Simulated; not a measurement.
# A bilayer of two ZrS₂ sheets: two sheets slid over each other, part 2 of 4

A grid of calculations on a bilayer of two ZrS₂ sheets (6 atoms in the cell), to see where the energy is lowest and how it rises around there.

DFT PBE+D3(BJ), scalar-relativistic, plane waves, PAW. Earlier steps stand in the parts before.

### Step 5. Grid point (0/6, 0/6) of the map's two axes

The input, input.yaml:

```yaml
crystal:
  lattice:
    - [3.6488385572, 0.0, 0.0]
    - [-1.8244192786, 3.1599868848, 0.0]
    - [0.0, 0.0, 23.3343004398]
  atoms:
    - { symbol: S, position: [0.6666666667, 0.3333333333, 0.1928491498] }
    - { symbol: Zr, position: [0.0, 0.0, 0.2553569208] }
    - { symbol: S, position: [0.3333333333, 0.6666666667, 0.3178646919] }
    - { symbol: S, position: [0.3333333333, 0.6666666667, 0.4696155451] }
    - { symbol: Zr, position: [-0.3333333333, 0.3333333333, 0.5321233161] }
    - { symbol: S, position: [0.0, 1.0, 0.5946310872] }
basis:
  ecutwfc: 420
kpoints:
  mp_grid: { grid: [9, 9, 1] }
hamiltonian:
  xc: pbe
  pseudopotentials: { kind: paw, paw: { folder: soft_1 } }
  dispersion: d3bj
scf:
  occupations: { method: gaussian, width: 0.05 }
output:
  forces: true
  eigenvalues: true
relax:
  adjacent_minimum: "off"
  f_tol: 0.003
  max_steps: 20
  constraints: [{ site: 0 }, { sites: [1, 2, 3, 4, 5], fix: xy }]
efield:
  axis: 3
  dipole_correction: true
  ramp_width: 0.04
```

Launch:

```sh
dft run input.yaml --threads 1 --pin off --max-ram 3072MiB --backend cpu --events-out ev --progress --plain --runs-dir out
```

What it wrote:

```text
Warning: RAYON_NUM_THREADS=1 ignored (pool sized by the plan → 1); use --threads N
Engine: dft, aarch64-unknown-linux-gnu
Pseudopotentials: kind: paw
Pseudopotential: S, paw, valence charge 6, recommended cutoff 420 eV (normal), <dir>
Pseudopotential: Zr, paw, valence charge 12, recommended cutoff 420 eV (normal), <dir>
Functional definition: PBE
  parameter kappa = 0.804
  parameter beta = 0.06672455060314922
  exchange = pbe_x(kappa = kappa, mu = beta*pi^2/3)
  correlation = pbe_c(beta = beta)
Crystal: 6 atoms, lattice volume = 269.051 Å³
Basis set: ecut = 420 eV, 5189 PW (Γ), exchange–correlation on 50×50×320 points (8 copies of the dense FFT grid, shifted against one another)
Bands: 30, of which v1, the nominal top of the filled ones, is band 24 counted from 1 (23 counted from 0)
Symmetry: 6 space group operations
k-points: 12 of 81 (time reversal used)
Non-local potential: S, projectors of the file, l = 0: 2, l = 1: 2, l = 2: 1
Non-local potential: Zr, projectors of the file, l = 0: 3, l = 1: 2, l = 2: 2, l = 3: 1
PAW form: soft (Blöchl's): semilocal exchange-correlation on the pseudo side does not see the compensation charge
PAW one-centre angular grid: S, 110 points (default); XC on 64 Gauss nodes
PAW one-centre angular grid: Zr, 590 points (default); XC on 64 Gauss nodes
Initial density: superposition of atomic densities (neutral atoms: chi_scale 0, normalization atom)
Initial wavefunctions: pseudopotential atomic-orbital guess
Functional: x = pbe(κ = 0.804, μ = 0.2195149727645171), c = pbe(β = 0.06672455060314922)
SCF iter   1: F=—  HF=-11988.634022 eV  |F-HF|=—  |Δ(HF+E_count)|=         —  Δρ=3.63e-2  dr2=5.65e0  ethr=3.10e-3  p=-0.000 e·Å  D=-3.94e-10 V/Å  ΔV_dip=0.00 eV  dr2_dipole=1.98e-7  V_vac-E_F(+/−)=7.17/7.17 eV  ⟨swp⟩=8.5  Hψ=1990  notcnv=0
efield: sawtooth ramp at fractional position 0.8737 (placed from the atoms, in the widest stretch of the axis that holds none; the zero of the levels goes with the place), width 0.0400; the density the first Hamiltonian is built on has a dipole p = -0.000 e·Å; the dipole correction subtracts the counter field D = -3.94e-10 V/Å, which shifts the + side's vacuum level by +0.00 eV against the − side's; the planar-averaged density in the ramp window peaks in size at 5.1e-8 e/Å³
preconditioner: auto → Resta (q_TF=auto, 2.047 Å⁻¹)  ε∞=3.6  [insulator: Δε(μ)=1.941 eV  Ē_g=8.006 eV  σ=0.050 eV  W_gap=1.00  n_scr=32 (ndim 8)  ℏωp=12.8 eV  f_vac=0.450  D(μ)=0.00/eV (n_scr^D=0)  ε∞_Penn≈3.6  vacuum switching on, ρ_ref=4.6e-3 e/Å³]
SCF iter   2: F=—  HF=-11987.092343 eV  |F-HF|=—  |Δ(HF+E_count)|=    1.54e0  Δρ=1.40e-2  dr2=7.59e-1  ethr=3.10e-3  p=0.000 e·Å  D=8.26e-5 V/Å  ΔV_dip=-0.00 eV  dr2_dipole=7.27e-8  V_vac-E_F(+/−)=6.73/6.73 eV  ⟨swp⟩=3.8  Hψ=888  notcnv=0  defer=23
SCF iter   3: F=—  HF=-11986.986147 eV  |F-HF|=—  |Δ(HF+E_count)|=   1.06e-1  Δρ=6.86e-3  dr2=1.17e-1  ethr=1.58e-3  p=0.000 e·Å  D=1.71e-5 V/Å  ΔV_dip=-0.00 eV  dr2_dipole=1.05e-8  V_vac-E_F(+/−)=6.27/6.27 eV  ⟨swp⟩=2.0  Hψ=523  notcnv=0  defer=23
SCF iter   4: F=—  HF=-11986.985229 eV  |F-HF|=—  |Δ(HF+E_count)|=   9.18e-4  Δρ=2.05e-3  dr2=1.29e-2  ethr=2.44e-4  p=0.000 e·Å  D=3.00e-5 V/Å  ΔV_dip=-0.00 eV  dr2_dipole=5.85e-8  V_vac-E_F(+/−)=6.05/6.06 eV  ⟨swp⟩=2.0  Hψ=553  notcnv=0  defer=23
SCF iter   5: F=—  HF=-11986.987754 eV  |F-HF|=—  |Δ(HF+E_count)|=   2.52e-3  Δρ=4.00e-4  dr2=1.19e-3  ethr=2.70e-5  p=-0.000 e·Å  D=-5.79e-5 V/Å  ΔV_dip=0.00 eV  dr2_dipole=3.70e-7  V_vac-E_F(+/−)=5.90/5.90 eV  ⟨swp⟩=2.1  Hψ=508  notcnv=0  defer=23
SCF iter   6: F=—  HF=-11986.988073 eV  |F-HF|=—  |Δ(HF+E_count)|=   3.19e-4  Δρ=3.07e-4  dr2=1.80e-3  ethr=2.47e-6  p=0.000 e·Å  D=1.18e-4 V/Å  ΔV_dip=-0.00 eV  dr2_dipole=1.31e-6  V_vac-E_F(+/−)=5.90/5.90 eV  ⟨swp⟩=2.4  Hψ=599  notcnv=0  defer=23
SCF iter   7: F=—  HF=-11986.987927 eV  |F-HF|=—  |Δ(HF+E_count)|=   1.45e-4  Δρ=8.30e-5  dr2=5.20e-5  ethr=2.47e-6  p=-0.000 e·Å  D=-1.09e-5 V/Å  ΔV_dip=0.00 eV  dr2_dipole=8.42e-9  V_vac-E_F(+/−)=5.87/5.87 eV  ⟨swp⟩=2.0  Hψ=459  notcnv=0  defer=23
SCF iter   8: F=—  HF=-11986.988029 eV  |F-HF|=—  |Δ(HF+E_count)|=   1.02e-4  Δρ=1.42e-5  dr2=1.24e-6  ethr=1.08e-7  p=0.000 e·Å  D=1.11e-5 V/Å  ΔV_dip=-0.00 eV  dr2_dipole=1.11e-8  V_vac-E_F(+/−)=5.87/5.87 eV  ⟨swp⟩=2.0  Hψ=516  notcnv=0  defer=23
SCF iter   9: F=—  HF=-11986.988030 eV  |F-HF|=—  |Δ(HF+E_count)|=   2.63e-7  Δρ=6.68e-6  dr2=4.22e-7  ethr=4.69e-10  p=-0.000 e·Å  D=-2.97e-5 V/Å  ΔV_dip=0.00 eV  dr2_dipole=8.65e-8  V_vac-E_F(+/−)=5.87/5.87 eV  ⟨swp⟩=15.6  Hψ=2152  notcnv=0
iter 10 did not close the SCF: its close was put off until two iterations running show no level that it waits for move by more than its bar (scf_convergence_deferred on its scf_iter line)
SCF iter  10: F=-11986.988030 eV  HF=-11986.988030 eV  |F-HF|=4.60e-8  |Δ(HF+E_count)|=   6.27e-8  Δρ=2.19e-6  dr2=4.36e-8  ethr=4.69e-10  p=0.000 e·Å  D=1.12e-5 V/Å  ΔV_dip=-0.00 eV  dr2_dipole=1.19e-8  V_vac-E_F(+/−)=5.87/5.87 eV  ⟨swp⟩=5.0  Hψ=1319  notcnv=0
SCF iter  11: F=-11986.988030 eV  HF=-11986.988030 eV  |F-HF|=3.47e-9  |Δ(HF+E_count)|=   3.39e-9  Δρ=8.71e-7  dr2=5.26e-9  ethr=9.08e-11  p=-0.000 e·Å  D=-3.25e-6 V/Å  ΔV_dip=0.00 eV  dr2_dipole=9.53e-10  V_vac-E_F(+/−)=5.87/5.87 eV  ⟨swp⟩=2.7  Hψ=1172  notcnv=0
SCF 1 converged in 11 iterations: F = -11986.988030 eV  dr2 = 5.26e-9
relax step   1: F+E_penalty+E_count = -11986.98802962 eV  Δ(F+E_penalty+E_count) = +0.000e0 eV  max|allowed force component| = 4.318e-2 eV/Å  Δτ_max = 0.0000 Å  (11 SCF iters, dr2 threshold 2.25e-7 eV, accepted)
Initial density: handed on by an earlier stage of this run
Initial wavefunctions: those handed on with the density
iter 1 solved again at ethr=3.47e-4 eV; its pass at ethr=3.10e-3 eV (dr2=1.67e-1 eV) is discarded
SCF iter   1: F=—  HF=-11987.011122 eV  |F-HF|=—  |Δ(HF+E_count)|=         —  Δρ=7.65e-3  dr2=1.71e-1  ethr=3.47e-4  p=-0.000 e·Å  D=-3.26e-6 V/Å  ΔV_dip=0.00 eV  dr2_dipole=1.27e-2  V_vac-E_F(+/−)=5.87/5.87 eV  ⟨swp⟩=2.0  Hψ=1721  notcnv=0  defer=21
efield: sawtooth ramp at fractional position 0.8737 (handed on by an earlier solve), width 0.0400; the density the first Hamiltonian is built on has a dipole p = -0.000 e·Å; the dipole correction subtracts the counter field D = -3.26e-6 V/Å, which shifts the + side's vacuum level by +0.00 eV against the − side's; the planar-averaged density in the ramp window peaks in size at 9.4e-8 e/Å³
preconditioner: auto → Resta (q_TF=auto, 2.047 Å⁻¹)  ε∞=4.1  [insulator: Δε(μ)=1.031 eV  Ē_g=7.228 eV  σ=0.050 eV  W_gap=1.00  n_scr=32 (ndim 8)  ℏωp=12.8 eV  f_vac=0.474  D(μ)=0.00/eV (n_scr^D=0)  ε∞_Penn≈4.1  vacuum switching on, ρ_ref=3.8e-3 e/Å³]
SCF iter   2: F=—  HF=-11986.995969 eV  |F-HF|=—  |Δ(HF+E_count)|=   1.52e-2  Δρ=3.69e-3  dr2=4.53e-2  ethr=3.47e-4  p=0.023 e·Å  D=1.55e-2 V/Å  ΔV_dip=-0.36 eV  dr2_dipole=7.68e-3  V_vac-E_F(+/−)=5.60/5.96 eV  ⟨swp⟩=3.1  Hψ=544  notcnv=0  defer=21
SCF iter   3: F=—  HF=-11986.993281 eV  |F-HF|=—  |Δ(HF+E_count)|=   2.69e-3  Δρ=2.29e-3  dr2=1.51e-2  ethr=9.44e-5  p=0.002 e·Å  D=1.11e-3 V/Å  ΔV_dip=-0.03 eV  dr2_dipole=1.27e-3  V_vac-E_F(+/−)=5.86/5.88 eV  ⟨swp⟩=2.3  Hψ=523  notcnv=0  defer=22
SCF iter   4: F=—  HF=-11986.992989 eV  |F-HF|=—  |Δ(HF+E_count)|=   2.92e-4  Δρ=3.27e-4  dr2=2.41e-4  ethr=3.15e-5  p=0.003 e·Å  D=1.89e-3 V/Å  ΔV_dip=-0.04 eV  dr2_dipole=2.50e-5  V_vac-E_F(+/−)=5.86/5.90 eV  ⟨swp⟩=2.4  Hψ=659  notcnv=0  defer=21
SCF iter   5: F=—  HF=-11986.993030 eV  |F-HF|=—  |Δ(HF+E_count)|=   4.04e-5  Δρ=1.35e-4  dr2=1.82e-4  ethr=5.02e-7  p=0.001 e·Å  D=6.19e-4 V/Å  ΔV_dip=-0.01 eV  dr2_dipole=2.22e-5  V_vac-E_F(+/−)=5.88/5.89 eV  ⟨swp⟩=2.2  Hψ=590  notcnv=0  defer=21
SCF iter   6: F=—  HF=-11986.993023 eV  |F-HF|=—  |Δ(HF+E_count)|=   6.27e-6  Δρ=3.12e-5  dr2=5.06e-6  ethr=3.80e-7  p=0.001 e·Å  D=8.83e-4 V/Å  ΔV_dip=-0.02 eV  dr2_dipole=1.09e-6  V_vac-E_F(+/−)=5.88/5.90 eV  ⟨swp⟩=2.0  Hψ=451  notcnv=0  defer=21
SCF iter   7: F=—  HF=-11986.993153 eV  |F-HF|=—  |Δ(HF+E_count)|=   1.30e-4  Δρ=1.71e-5  dr2=2.21e-6  ethr=1.05e-8  p=0.001 e·Å  D=6.25e-4 V/Å  ΔV_dip=-0.01 eV  dr2_dipole=2.36e-9  V_vac-E_F(+/−)=5.88/5.90 eV  ⟨swp⟩=2.2  Hψ=594  notcnv=0  defer=21
SCF iter   8: F=—  HF=-11986.993153 eV  |F-HF|=—  |Δ(HF+E_count)|=   1.13e-7  Δρ=7.07e-6  dr2=3.40e-7  ethr=4.61e-9  p=0.001 e·Å  D=5.74e-4 V/Å  ΔV_dip=-0.01 eV  dr2_dipole=5.70e-9  V_vac-E_F(+/−)=5.88/5.90 eV  ⟨swp⟩=2.0  Hψ=481  notcnv=0  defer=21
SCF iter   9: F=-11986.993153 eV  HF=-11986.993153 eV  |F-HF|=3.61e-9  |Δ(HF+E_count)|=   1.31e-8  Δρ=1.89e-6  dr2=1.87e-8  ethr=2.43e-10  p=0.001 e·Å  D=5.45e-4 V/Å  ΔV_dip=-0.01 eV  dr2_dipole=1.67e-10  V_vac-E_F(+/−)=5.89/5.90 eV  ⟨swp⟩=13.6  Hψ=1891  notcnv=0
SCF 2 converged in 9 iterations: F = -11986.993153 eV  dr2 = 1.87e-8
relax step   2: F+E_penalty+E_count = -11986.99315321 eV  Δ(F+E_penalty+E_count) = -5.124e-3 eV  max|allowed force component| = 7.927e-2 eV/Å  Δτ_max = 0.1859 Å  (9 SCF iters, dr2 threshold 1.17e-7 eV, accepted)
SCF iter   1: F=—  HF=-11986.994012 eV  |F-HF|=—  |Δ(HF+E_count)|=         —  Δρ=5.05e-4  dr2=1.10e-3  ethr=1.62e-5  p=0.001 e·Å  D=5.45e-4 V/Å  ΔV_dip=-0.01 eV  dr2_dipole=4.26e-5  V_vac-E_F(+/−)=5.89/5.90 eV  ⟨swp⟩=2.2  Hψ=791  notcnv=0  defer=23
efield: sawtooth ramp at fractional position 0.8737 (handed on by an earlier solve), width 0.0400; the density the first Hamiltonian is built on has a dipole p = 0.001 e·Å; the dipole correction subtracts the counter field D = 5.45e-4 V/Å, which shifts the + side's vacuum level by -0.01 eV against the − side's; the planar-averaged density in the ramp window peaks in size at 1.3e-7 e/Å³
preconditioner: auto → Resta (q_TF=auto, 2.047 Å⁻¹)  ε∞=4.1  [insulator: Δε(μ)=1.035 eV  Ē_g=7.227 eV  σ=0.050 eV  W_gap=1.00  n_scr=32 (ndim 8)  ℏωp=12.8 eV  f_vac=0.476  D(μ)=0.00/eV (n_scr^D=0)  ε∞_Penn≈4.1  vacuum switching on, ρ_ref=3.8e-3 e/Å³]
SCF iter   2: F=—  HF=-11986.993837 eV  |F-HF|=—  |Δ(HF+E_count)|=   1.75e-4  Δρ=2.36e-4  dr2=1.60e-4  ethr=2.30e-6  p=0.002 e·Å  D=1.41e-3 V/Å  ΔV_dip=-0.03 eV  dr2_dipole=4.16e-5  V_vac-E_F(+/−)=5.87/5.90 eV  ⟨swp⟩=2.0  Hψ=588  notcnv=0  defer=22
SCF iter   3: F=—  HF=-11986.993925 eV  |F-HF|=—  |Δ(HF+E_count)|=   8.80e-5  Δρ=1.42e-4  dr2=5.16e-5  ethr=3.34e-7  p=0.001 e·Å  D=3.99e-4 V/Å  ΔV_dip=-0.01 eV  dr2_dipole=2.11e-6  V_vac-E_F(+/−)=5.88/5.89 eV  ⟨swp⟩=2.1  Hψ=491  notcnv=0  defer=22
SCF iter   4: F=—  HF=-11986.993924 eV  |F-HF|=—  |Δ(HF+E_count)|=   9.89e-7  Δρ=3.68e-5  dr2=1.11e-5  ethr=1.07e-7  p=0.001 e·Å  D=4.47e-4 V/Å  ΔV_dip=-0.01 eV  dr2_dipole=4.93e-6  V_vac-E_F(+/−)=5.88/5.89 eV  ⟨swp⟩=2.0  Hψ=519  notcnv=0  defer=22
SCF iter   5: F=—  HF=-11986.993923 eV  |F-HF|=—  |Δ(HF+E_count)|=   1.47e-6  Δρ=1.40e-5  dr2=6.06e-7  ethr=2.31e-8  p=0.000 e·Å  D=1.77e-4 V/Å  ΔV_dip=-0.00 eV  dr2_dipole=4.30e-10  V_vac-E_F(+/−)=5.88/5.89 eV  ⟨swp⟩=2.0  Hψ=475  notcnv=0  defer=22
SCF iter   6: F=-11986.993923 eV  HF=-11986.993923 eV  |F-HF|=1.52e-9  |Δ(HF+E_count)|=   5.34e-8  Δρ=3.33e-6  dr2=3.55e-8  ethr=8.18e-10  p=0.000 e·Å  D=1.36e-4 V/Å  ΔV_dip=-0.00 eV  dr2_dipole=3.59e-9  V_vac-E_F(+/−)=5.88/5.89 eV  ⟨swp⟩=11.5  Hψ=1821  notcnv=0
SCF 3 converged in 6 iterations: F = -11986.993923 eV  dr2 = 3.55e-8
relax step   3: F+E_penalty+E_count = -11986.99392265 eV  Δ(F+E_penalty+E_count) = -7.694e-4 eV  max|allowed force component| = 1.036e-2 eV/Å  Δτ_max = 0.0163 Å  (6 SCF iters, dr2 threshold 3.93e-7 eV, accepted)
SCF iter   1: F=—  HF=-11986.993827 eV  |F-HF|=—  |Δ(HF+E_count)|=         —  Δρ=2.49e-5  dr2=7.46e-6  ethr=7.04e-8  p=0.000 e·Å  D=1.36e-4 V/Å  ΔV_dip=-0.00 eV  dr2_dipole=9.52e-7  V_vac-E_F(+/−)=5.88/5.89 eV  ⟨swp⟩=2.1  Hψ=709  notcnv=0
efield: sawtooth ramp at fractional position 0.8737 (handed on by an earlier solve), width 0.0400; the density the first Hamiltonian is built on has a dipole p = 0.000 e·Å; the dipole correction subtracts the counter field D = 1.36e-4 V/Å, which shifts the + side's vacuum level by -0.00 eV against the − side's; the planar-averaged density in the ramp window peaks in size at 1.3e-7 e/Å³
preconditioner: auto → Resta (q_TF=auto, 2.047 Å⁻¹)  ε∞=4.1  [insulator: Δε(μ)=1.038 eV  Ē_g=7.231 eV  σ=0.050 eV  W_gap=1.00  n_scr=32 (ndim 8)  ℏωp=12.8 eV  f_vac=0.476  D(μ)=0.00/eV (n_scr^D=0)  ε∞_Penn≈4.1  vacuum switching on, ρ_ref=3.8e-3 e/Å³]
SCF iter   2: F=—  HF=-11986.993929 eV  |F-HF|=—  |Δ(HF+E_count)|=   1.02e-4  Δρ=1.12e-5  dr2=9.52e-7  ethr=1.55e-8  p=-0.000 e·Å  D=-7.77e-6 V/Å  ΔV_dip=0.00 eV  dr2_dipole=1.02e-7  V_vac-E_F(+/−)=5.88/5.88 eV  ⟨swp⟩=2.1  Hψ=573  notcnv=0
SCF iter   3: F=—  HF=-11986.993929 eV  |F-HF|=—  |Δ(HF+E_count)|=   1.52e-7  Δρ=5.72e-6  dr2=1.37e-7  ethr=1.98e-9  p=0.000 e·Å  D=2.82e-5 V/Å  ΔV_dip=-0.00 eV  dr2_dipole=1.89e-8  V_vac-E_F(+/−)=5.88/5.89 eV  ⟨swp⟩=2.1  Hψ=496  notcnv=0
SCF iter   4: F=—  HF=-11986.993929 eV  |F-HF|=—  |Δ(HF+E_count)|=   1.90e-8  Δρ=2.51e-6  dr2=3.31e-8  ethr=2.86e-10  p=0.000 e·Å  D=4.49e-6 V/Å  ΔV_dip=-0.00 eV  dr2_dipole=7.36e-10  V_vac-E_F(+/−)=5.88/5.88 eV  ⟨swp⟩=2.1  Hψ=518  notcnv=0
SCF iter   5: F=-11986.993929 eV  HF=-11986.993929 eV  |F-HF|=4.55e-11  |Δ(HF+E_count)|=   4.42e-9  Δρ=7.93e-7  dr2=1.50e-9  ethr=1.87e-11  p=0.000 e·Å  D=3.69e-6 V/Å  ΔV_dip=-0.00 eV  dr2_dipole=1.15e-10  V_vac-E_F(+/−)=5.88/5.88 eV  ⟨swp⟩=8.8  Hψ=1660  notcnv=0
SCF 4 converged in 5 iterations: F = -11986.993929 eV  dr2 = 1.50e-9
relax step   4: F+E_penalty+E_count = -11986.99392932 eV  Δ(F+E_penalty+E_count) = -6.672e-6 eV  max|allowed force component| = 2.471e-4 eV/Å  Δτ_max = 0.0011 Å  (5 SCF iters, accepted)
SCF converged after 5 iterations
Free energy (F): -11986.993929 eV
Harris-Foulkes:  -11986.993929 eV  (|F-HF|=4.55e-11)
Internal energy: -11986.993929 eV  (E = F + TS)
E sigma→0 (E₀):  -11986.993929 eV
Fermi energy:    0.882611 eV
Dipole field:    D = -0.000009 V/Å  (p = -0.000013 e·Å, saw-weighted, corrected)
Work function:   Φ+ = 5.8848 eV   Φ− = 5.8846 eV
Levels:          The Fermi level and band energies are counted from a zero that moves with the ramp; work functions are not
--- Per-component energies (eV) ---
  E_band       = -646.709156
  E_kinetic    = 1054.128083
  E_local      = -20645.291789  (includes V_loc(G=0)·N_el)
  E_nonlocal   = 283.204923
  E_hartree    = 9792.638082
  E_xc         = -666.618456
  E_vxc        = -698.179711  (∫ρ·V_xc dr)
  E_paw        = -8360.757240  (= ΣΔE_a)
  E_vpaw       = -225.847213  (= ΣTr[D̂ρ^β])
  E_aug_tail   = -0.000048  (compensation charges beyond the density's cutoff)
  E_efield     = 0.000000  (sawtooth field / dipole correction)
  E_vefield    = -0.000040  (∫n·V_field dr)
  E_ewald      = 6557.405631
  E_disp       = -1.703115  (pairwise vdW)
  E_smearing   = -0.000000  (= −TS)
  E_closure    = -0.000000  (closes the sum)
  Σ components = -11986.993929   (vs F -11986.993929, Δ=0.00e0)
--- Forces (eV/Å), atoms counted from 1 ---
  atom   1  S      0.00000000     0.00000000     0.00028067
  atom   2  Zr     0.00000000    -0.00000000     0.00019005
  atom   3  S      0.00000000    -0.00000000     0.00001700
  atom   4  S      0.00000000     0.00000000    -0.00013002
  atom   5  Zr     0.00000000     0.00000000    -0.00010847
  atom   6  S      0.00000000    -0.00000000    -0.00024710
  max |Σ_I F_I| component: 2.13e-6 eV/Å
--- Band table (eV; the first three rows and the last of 12) ---
  k-point 0: bands = ["-48.5005", "-48.5005", "-26.5670", "-26.5669", "-26.4091", "-26.4091", "-26.4090", "-26.4090", "-12.1683", "-12.0745", "-11.0228", "-10.8912", "-3.7037", "-3.2317", "-2.2979", "-2.2979", "-2.2758", "-2.2758", "-0.9016", "-0.1181", "0.2951", "0.2951", "0.3653", "0.3653", "2.0263", "2.0263", "2.0281", "2.0281", "2.7836", "3.1540"]
  k-point 1: bands = ["-48.4981", "-48.4981", "-26.5598", "-26.5597", "-26.4422", "-26.4422", "-26.4161", "-26.4161", "-12.0430", "-11.9472", "-11.0371", "-10.9122", "-3.5546", "-3.0835", "-2.5850", "-2.4727", "-2.2255", "-2.2010", "-0.5876", "-0.4741", "-0.3946", "-0.0264", "0.0356", "0.1008", "2.0874", "2.1055", "2.4236", "2.4398", "2.9671", "3.3362"]
  k-point 2: bands = ["-48.4921", "-48.4920", "-26.5429", "-26.5428", "-26.5236", "-26.5236", "-26.4340", "-26.4340", "-11.7200", "-11.6182", "-11.0642", "-10.9571", "-3.2503", "-2.9251", "-2.8105", "-2.5660", "-2.0840", "-2.0525", "-1.7439", "-1.6351", "-0.4744", "-0.4163", "-0.3579", "0.1928", "1.8666", "1.9414", "3.0601", "3.0873", "3.3746", "3.6655"]
  k-point 11: bands = ["-48.4775", "-48.4775", "-26.5988", "-26.5988", "-26.5982", "-26.5982", "-26.4974", "-26.4974", "-11.0602", "-10.9026", "-10.9026", "-10.8771", "-2.9729", "-2.9729", "-2.9091", "-2.8916", "-2.7618", "-2.7618", "-2.0269", "-1.4888", "-1.4888", "-1.2495", "-1.2494", "-1.0561", "2.7788", "2.7788", "3.3838", "3.5130", "3.5130", "3.6870"]
--- Relaxed structure (4 steps of the walk, 4 accepted, 0 SCFs on fresh bases) ---
  F+E_penalty+E_count = -11986.99392932 eV   max|allowed force component| = 2.471e-4 eV/Å
  atoms:
    - { symbol: S, position: [0.6666666666666669, 0.33333333333333326, 0.19284914980000004] }
    - { symbol: Zr, position: [0.0, 0.0, 0.2553721577106347] }
    - { symbol: S, position: [0.33333333333333337, 0.6666666666666667, 0.31766572588022496] }
    - { symbol: S, position: [0.33333333333333337, 0.6666666666666667, 0.46160868246374087] }
    - { symbol: Zr, position: [-0.3333333333333334, 0.33333333333333337, 0.523901762071033] }
    - { symbol: S, position: [-1.1102230246251565e-16, 1.0, 0.5864247380950983] }
```

Run time: 39 s. Hardware: 1 thread of Arm Neoverse V1, shared host; peak memory 0.43 GiB.

The steps of the relaxation:

```csv
step,E - E(step 1) (eV/cell),largest force component (eV/Å)
1,0.0000,0.0432
2,-0.0051,0.0793
3,-0.0059,0.0104
4,-0.0059,0.0002
```

Step 1 is the start.

Atoms 1, counted from 1, stay fixed.

From the log: gap on the mesh 1.04 eV; ionisation potential 6.40 eV; electron affinity 5.36 eV.

(Part 2 of 4 ends here.)
